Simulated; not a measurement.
**A two-dimensional sheet of ZrSeS: a line through an energy map**

Aim: follow the energy of a two-dimensional sheet of ZrSeS (3 atoms in the cell) along one coordinate, lattice constant a of the sheet (both vectors scaled alike), with the other held at thickness: height of S3 above Se1, all heights scaled alike = 2.837 Å.

Program: an electronic-structure code. Level of theory: DFT PBE+D3(BJ), scalar-relativistic, plane waves, PAW. These are calculated values, not measurements.

18 further runs of the same task are left out: 18 set aside as unsound or not needed.

### Step 1. The structure to begin with

The structure is trigonal, space group P3m1 (No. 156). Conventional cell: a = 3.405 Å, b = 3.405 Å, c = 32.106 Å, α = 90.00°, β = 90.00°, γ = 120.00°. Se (site symmetry 3m) is surrounded by 3 Zr at 2.49 Å. Around Zr (site symmetry 3m) lie 3 S at 2.36 Å and 3 Se at 2.49 Å. S (site symmetry 3m) has 3 Zr at 2.36 Å as nearest neighbours.

Structure file:

```xyz
3
Lattice="3.4050 0.0000 0.0000 -1.7025 2.9488 0.0000 0.0000 0.0000 32.1059" Properties=species:S:1:pos:R:3 pbc="T T T"
Se    0.0000    1.9659   14.6331
Zr    1.7025    0.9829   16.1669
S     0.0000    0.0000   17.4701
```

This is the geometry of the first run shown, built on a cell relaxed beforehand with the same method.

### Step 2. The scan

Atoms count from 1 in the order of the input.

The lattice constant and the thickness of a sheet are varied, nothing relaxed.

First coordinate, lattice constant a of the sheet (both vectors scaled alike): 7 values from 3.405 to 3.997 Å. Second coordinate, thickness: height of S3 above Se1, all heights scaled alike: 7 values from 2.732 to 3.366 Å.

Nothing else is relaxed. Points are written as (first, second).

### Step 3. The run at (3.405 Å, 2.837 Å)

The sheet is isolated along c: the input cuts the Coulomb interaction between periodic copies.

The input, input.yaml:

```yaml
crystal:
  lattice:
    - [3.405, 0.0, 0.0]
    - [-1.7025, 2.9488164999, 0.0]
    - [0.0, 0.0, 32.1059203478]
  atoms:
    - { symbol: Se, position: [0.3333333333, 0.6666666667, 0.4557770207] }
    - { symbol: Zr, position: [0.6666666667, 0.3333333333, 0.5035484681] }
    - { symbol: S, position: [0.0, 0.0, 0.5441407857] }
  periodic: [true, true, false]
basis:
  ecutwfc: 420
kpoints:
  mp_grid: { grid: [12, 12, 1] }
hamiltonian:
  xc: pbe
  dispersion: d3bj
scf:
  occupations: { method: gaussian, width: 0.02 }
output:
  forces: true
  stress: true
  eigenvalues: true
```

On the command line:

```sh
dft run input.yaml --threads 1 --pin off --max-ram 3072MiB --backend cpu --events-out ev --progress --plain --runs-dir out
```

The program printed, cut to the lines that bear on the results:

```text
Warning: RAYON_NUM_THREADS=1 ignored (pool sized by the plan → 1); use --threads N
[...]
Pseudopotentials: kind: paw
Pseudopotential: Se, paw, valence charge 16, recommended cutoff 420 eV (normal), Se.paw
Pseudopotential: Zr, paw, valence charge 12, recommended cutoff 420 eV (normal), Zr.paw
Pseudopotential: S, paw, valence charge 6, recommended cutoff 420 eV (normal), S.paw
Functional definition: PBE
[...]
Crystal: 3 atoms, lattice volume = 322.367 Å³
Basis set: ecut = 420 eV, 6335 PW (Γ), exchange–correlation on 48×48×432 points (8 copies of the dense FFT grid, shifted against one another)
Bands: 21, of which v1, the nominal top of the filled ones, is band 17 counted from 1 (16 counted from 0)
Symmetry: 6 space group operations
Space group: P3m1 (ITA 156), of the structure as read, at distance tolerance 6.9e-5 Å
k-points: 19 of 144 (time reversal used)
[...]
SCF iter   1: F=—  HF=-10558.821299 eV  |F-HF|=—  |Δ(HF+E_count)|=         —  Δρ=1.89e-3  dr2=1.01e-1  ethr=1.77e-3  ⟨swp⟩=14.5  Hψ=3325  notcnv=0
[...]
SCF iter   7: F=-10558.810005 eV  HF=-10558.810005 eV  |F-HF|=1.35e-7  |Δ(HF+E_count)|=   7.11e-7  Δρ=4.59e-6  dr2=3.62e-8  ethr=2.94e-10  ⟨swp⟩=10.2  Hψ=2827  notcnv=0
[...]
SCF converged after 7 iterations
Free energy (F): -10558.810005 eV
[...]
E sigma→0 (E₀):  -10558.810005 eV
Fermi energy:    -5.049975 eV
[...]
--- Forces (eV/Å), atoms counted from 1 ---
  atom   1  Se     0.00000000     0.00000000    -3.70764373
  atom   2  Zr    -0.00000000    -0.00000000     0.04694407
  atom   3  S     -0.00000000    -0.00000000     3.66074117
[...]
--- 2D stress c σ (N/m, compression-positive) ---
       20.073322       0.000000       0.000000
        0.000000      20.073322       0.000000
        0.000000       0.000000       0.000000
  P = ½ c Tr σ = 20.0733 N/m
--- Band table (eV; the first three rows and the last of 19) ---
  k-point 0: bands = ["-53.8847", "-52.2476", "-52.2476", "-52.2320", "-52.2320", "-52.2233", "-32.2594", "-31.8789", "-31.8789", "-19.3726", "-17.7389", "-10.5934", "-8.9495", "-8.9495", "-7.0909", "-5.1196", "-5.1196", "-4.1216", "-4.1216", "-3.2119", "-0.4599"]
[...]
```

Wall time 13 s (1 thread of Arm Neoverse V1, shared host); peak memory 0.49 GiB.

This gives gap on the mesh 0.14 eV (a mesh can miss band crossings, so it may be none).

### Step 4. Grid point (3.503 Å, 2.837 Å)

input.yaml, as its differences from that of step 3:

```diff
@@ -2,4 +2,4 @@
   lattice:
-    - [3.405, 0.0, 0.0]
-    - [-1.7025, 2.9488164999, 0.0]
+    - [3.503, 0.0, 0.0]
+    - [-1.7515, 3.0336869894, 0.0]
     - [0.0, 0.0, 32.1059203478]
@@ -23 +23,5 @@
   eigenvalues: true
+  write_density: true
+  write_potential: true
+  elf: true
+  volumetric_format: npy
```

On the command line:

```sh
dft run input.yaml --threads 1 --pin off --max-ram 3072MiB --backend cpu --events-out ev --progress --plain --runs-dir out
```

The program printed:

```text
[... 35 lines left out ...]
SCF 1 converged in 7 iterations: F = -10559.413222 eV  dr2 = 3.59e-8
  Residual-converged pass: ⟨swp⟩=1.0  Hψ=475  notcnv=0  max |occ|·‖R‖ = 7.0e-9 eV (tolerance 1.0e-8 eV)  dr2=3.59e-8  dr2_onsite=4.14e-9  max |Δocc| = 5.2e-70
WARN: The input density's exchange-correlation potential varies sharply where the density is thin. Do not read a vacuum level from v_tot or v_xc, or from such a field of the output density. On a cell that repeats whose density bears no net charge and no dipole along the vacuum's axis use v_es (v_loc + v_h of the components); under efield.dipole_correction with no amplitude use v_es + v_field, which holds any external_charges[].barrier, or the levels of the report's work_function block, which leave it out; under a non-zero efield.amplitude the vacuum is tilted and has no level; on a cell that repeats and bears such a dipole with no correction it is tilted too, and efield.dipole_correction with no amplitude gives each side of its ramp a level where efield: is served; in a cell that repeats whose density bears a net charge (total_charge, or a fill off its count) it is curved and has none; of a slab under crystal.periodic whose density bears no net charge use v_es, which has a level on each side, short of where the two are joined; of another it falls or rises all the way out and has none; of a slab beside external_charges read slab_vacuum_level instead, which it has where they leave it neutral. The grid or the basis barely resolves most such structure, and the values can differ between equally converged runs; as a rule a tighter scf.convergence.dr2_threshold does not remove it. Where the density itself ripples (under the LDA too) a higher basis.ecutwfc lessens it. The files hold the spikes' plane waves up to the density's cutoff. Files: v_tot and the like, and their columns of v_z.tsv (output.write_potential); v_xc and the like, and their columns of v_comp_z.tsv (output.write_potential_components); where files of the output density stand in their place, no point of their own thin density is over the threshold below, and this is of outcome.potential() and, of a run that writes arrays (npy), the arrays of these names. Measured: with its Gaussian average of σ = 0.25 Å subtracted twice, the exchange-correlation potential is over 0.1 eV at 286 of the grid points where the equally averaged density (valence and model cores) is under 1e-3 e/Å³, and 0.193 eV at the most among them, at an averaged density of 1.4e-7 e/Å³. See output.write_potential in the manual, Limitations
SCF converged after 7 iterations
Free energy (F): -10559.413222 eV
Harris-Foulkes:  -10559.413222 eV  (|F-HF|=1.67e-7)
Internal energy: -10559.413222 eV  (E = F + TS)
E sigma→0 (E₀):  -10559.413222 eV
Fermi energy:    -5.176093 eV
--- Per-component energies (eV) ---
  E_band       = -998.925337
  E_kinetic    = 572.475908
  E_local      = -68685.696678  (includes V_loc(G=0)·N_el)
  E_nonlocal   = -489.725974
  E_hartree    = 33926.154886
  E_xc         = -368.835689
  E_vxc        = -384.188018  (∫ρ·V_xc dr)
  E_paw        = -5464.505884  (= ΣΔE_a)
  E_vpaw       = 135.901574  (= ΣTr[D̂ρ^β])
  E_aug_tail   = -0.000573  (compensation charges beyond the density's cutoff)
  E_ewald      = 29951.613438
  E_disp       = -0.892655  (pairwise vdW)
  E_smearing   = -0.000000  (= −TS)
  E_closure    = -0.000000  (closes the sum)
  Σ components = -10559.413222   (vs F -10559.413222, Δ=0.00e0)
--- Forces (eV/Å), atoms counted from 1 ---
  atom   1  Se    -0.00000000    -0.00000000    -2.77889528
  atom   2  Zr    -0.00000000     0.00000000     0.10566554
  atom   3  S      0.00000000     0.00000000     2.67321915
  max |Σ_I F_I| component: 1.06e-5 eV/Å
--- 2D stress c σ (N/m, compression-positive) ---
       13.169082       0.000000       0.000000
        0.000000      13.169082       0.000000
        0.000000       0.000000       0.000000
  P = ½ c Tr σ = 13.1691 N/m
--- Band table (eV; the first three rows and the last of 19) ---
  k-point 0: bands = ["-54.2311", "-52.2898", "-52.2898", "-52.2763", "-52.2763", "-52.2685", "-32.4964", "-32.2257", "-32.2257", "-19.2169", "-17.7144", "-10.3913", "-9.0107", "-9.0107", "-7.0298", "-5.4097", "-5.4097", "-4.2903", "-4.2903", "-3.2409", "-0.5137"]
  k-point 1: bands = ["-54.2287", "-52.2897", "-52.2895", "-52.2763", "-52.2762", "-52.2685", "-32.4882", "-32.2601", "-32.2326", "-19.1186", "-17.7304", "-10.2811", "-9.2222", "-8.9565", "-6.8076", "-6.0886", "-5.7662", "-4.1430", "-3.8765", "-3.0954", "-0.5261"]
  k-point 2: bands = ["-54.2222", "-52.2894", "-52.2887", "-52.2762", "-52.2761", "-52.2683", "-32.4660", "-32.3522", "-32.2514", "-18.8463", "-17.7718", "-9.9906", "-9.5565", "-8.8267", "-7.3773", "-6.3650", "-6.2685", "-4.2423", "-3.2295", "-2.7715", "-1.0508"]
  k-point 18: bands = ["-54.1912", "-52.2887", "-52.2843", "-52.2766", "-52.2744", "-52.2674", "-32.5705", "-32.5493", "-32.3554", "-17.7553", "-17.5414", "-9.9162", "-9.6321", "-9.4814", "-8.1279", "-7.8596", "-7.6795", "-3.3755", "-2.6033", "-2.3312", "-0.0814"]
```

Run time: 20 s. Hardware: 1 thread of Arm Neoverse V1, shared host; peak memory 0.5 GiB.

From the log: gap on the mesh 0.47 eV (a mesh can miss band crossings, so it may be none).

Plane-averaged electrostatic potential energy of an electron across the slab, counted from the valence-band top:

z (Å), V (eV) and a bar:
```
     8.92       5.47 ##############################
     9.22       5.47 ##############################
     9.51       5.47 ##############################
     9.81       5.47 ##############################
    10.11       5.47 ##############################
    10.40       5.47 ##############################
    10.70       5.47 ##############################
    11.00       5.47 ##############################
    11.30       5.47 ##############################
    11.59       5.46 ##############################
    11.89       5.46 ##############################
    12.19       5.44 ##############################
    12.49       5.40 ##############################
    12.78       5.29 ##############################
    13.08       5.03 #############################
    13.38       4.38 ############################
    13.67       2.66 ##########################
    13.97      -0.74 #####################
    14.27      -2.68 ##################
    14.57      -3.65 #################
    14.86      -4.64 ###############
    15.16      -6.03 #############
    15.46      -7.76 ###########
    15.76     -11.54 #####
    16.05     -14.96 
    16.35     -14.64 
    16.65     -11.40 #####
    16.94      -9.21 ########
    17.24      -8.10 ##########
    17.54      -6.62 ############
    17.84      -4.35 ################
    18.13      -0.07 ######################
    18.43       3.27 ###########################
    18.73       4.55 #############################
    19.03       5.04 #############################
    19.32       5.23 ##############################
    19.62       5.30 ##############################
    19.92       5.33 ##############################
    20.21       5.34 ##############################
    20.51       5.35 ##############################
    20.81       5.35 ##############################
    21.11       5.35 ##############################
    21.40       5.35 ##############################
    21.70       5.35 ##############################
    22.00       5.35 ##############################
    22.30       5.35 ##############################
    22.59       5.35 ##############################
    22.89       5.35 ##############################
    23.19       5.35 ##############################
```

Density in a lattice plane of the grid's cell (edges 3.50 and 32.11 Å, at 0.000 of the third edge), which holds S.

Values in e/Å³, 12 rows by 6 columns:
```
0.00 0.00 0.00 0.00 0.00 0.00
0.00 0.00 0.00 0.00 0.00 0.00
0.00 0.00 0.00 0.00 0.00 0.00
0.00 0.00 0.00 0.00 0.00 0.00
0.19 0.12 0.04 0.01 0.04 0.12
0.21 0.19 0.28 0.53 0.28 0.19
0.01 0.02 0.04 0.06 0.04 0.02
0.00 0.00 0.00 0.00 0.00 0.00
0.00 0.00 0.00 0.00 0.00 0.00
0.00 0.00 0.00 0.00 0.00 0.00
0.00 0.00 0.00 0.00 0.00 0.00
0.00 0.00 0.00 0.00 0.00 0.00
```
Columns run along the first of these edges and rows up along the second, over one cell in 6 and 12 even steps from the bottom left corner. Atoms in the plane (fractional): S at (0.00, 0.54).

ELF in the same plane.

Ten even steps from ' ' (0.00) to '@' (0.80):
```
            
            
            
            
            
            
            
**==      ==
..@@@@..@@@@
++--..--..--
  ::%%@@%%::
    ..::..  
            
            
            
            
            
            
            
            
```
Columns run along the first of these edges and rows up along the second, over one cell in 6 and 20 even steps from the bottom left corner. Atoms in the plane (fractional): S at (0.00, 0.54).

Both are smooth fields of the valence electrons: close to the nuclei they are not physical.

The highest ELF values outside the cores: 0.91 beside S, off the lines to its neighbours, 0.9 Å from S; 0.87 beside Se, off the lines to its neighbours, 0.9 Å from Se.

### Step 5. The run at (3.701 Å, 2.837 Å)

input.yaml, as its differences from that of step 4:

```diff
@@ -2,4 +2,4 @@
   lattice:
-    - [3.503, 0.0, 0.0]
-    - [-1.7515, 3.0336869894, 0.0]
+    - [3.701, 0.0, 0.0]
+    - [-1.8505, 3.2051600194, 0.0]
     - [0.0, 0.0, 32.1059203478]
@@ -23,5 +23 @@
   eigenvalues: true
-  write_density: true
-  write_potential: true
-  elf: true
-  volumetric_format: npy
```

On the command line:

```sh
dft run input.yaml --threads 1 --pin off --max-ram 3072MiB --backend cpu --events-out ev --progress --plain --runs-dir out
```

The program printed, cut to the lines that bear on the results:

```text
[...]
SCF converged after 7 iterations
Free energy (F): -10560.004353 eV
[...]
E sigma→0 (E₀):  -10560.004353 eV
Fermi energy:    -5.392596 eV
[...]
--- Forces (eV/Å), atoms counted from 1 ---
  atom   1  Se     0.00000000     0.00000000    -1.29041596
  atom   2  Zr     0.00000000     0.00000000     0.18367349
  atom   3  S      0.00000000    -0.00000000     1.10672209
[...]
--- 2D stress c σ (N/m, compression-positive) ---
        2.997663      -0.000000       0.000000
        0.000000       2.997663       0.000000
        0.000000       0.000000       0.000000
  P = ½ c Tr σ = 2.9977 N/m
--- Band table (eV; the first three rows and the last of 19) ---
  k-point 0: bands = ["-54.8905", "-52.3727", "-52.3727", "-52.3613", "-52.3613", "-52.3543", "-33.0022", "-32.8537", "-32.8537", "-18.9033", "-17.6320", "-9.9950", "-9.0529", "-9.0529", "-6.9075", "-5.8707", "-5.8707", "-4.5819", "-4.5819", "-3.4386", "-0.8488"]
[...]
```

Run time: 15 s. Hardware: 1 thread of Arm Neoverse V1, shared host; peak memory 0.53 GiB.

From the log: gap on the mesh 0.96 eV; ionisation potential 5.83 eV (top face), 5.91 eV (bottom face); electron affinity 4.87 eV (top face), 4.96 eV (bottom face).

(Part 1 of 2 ends here.)
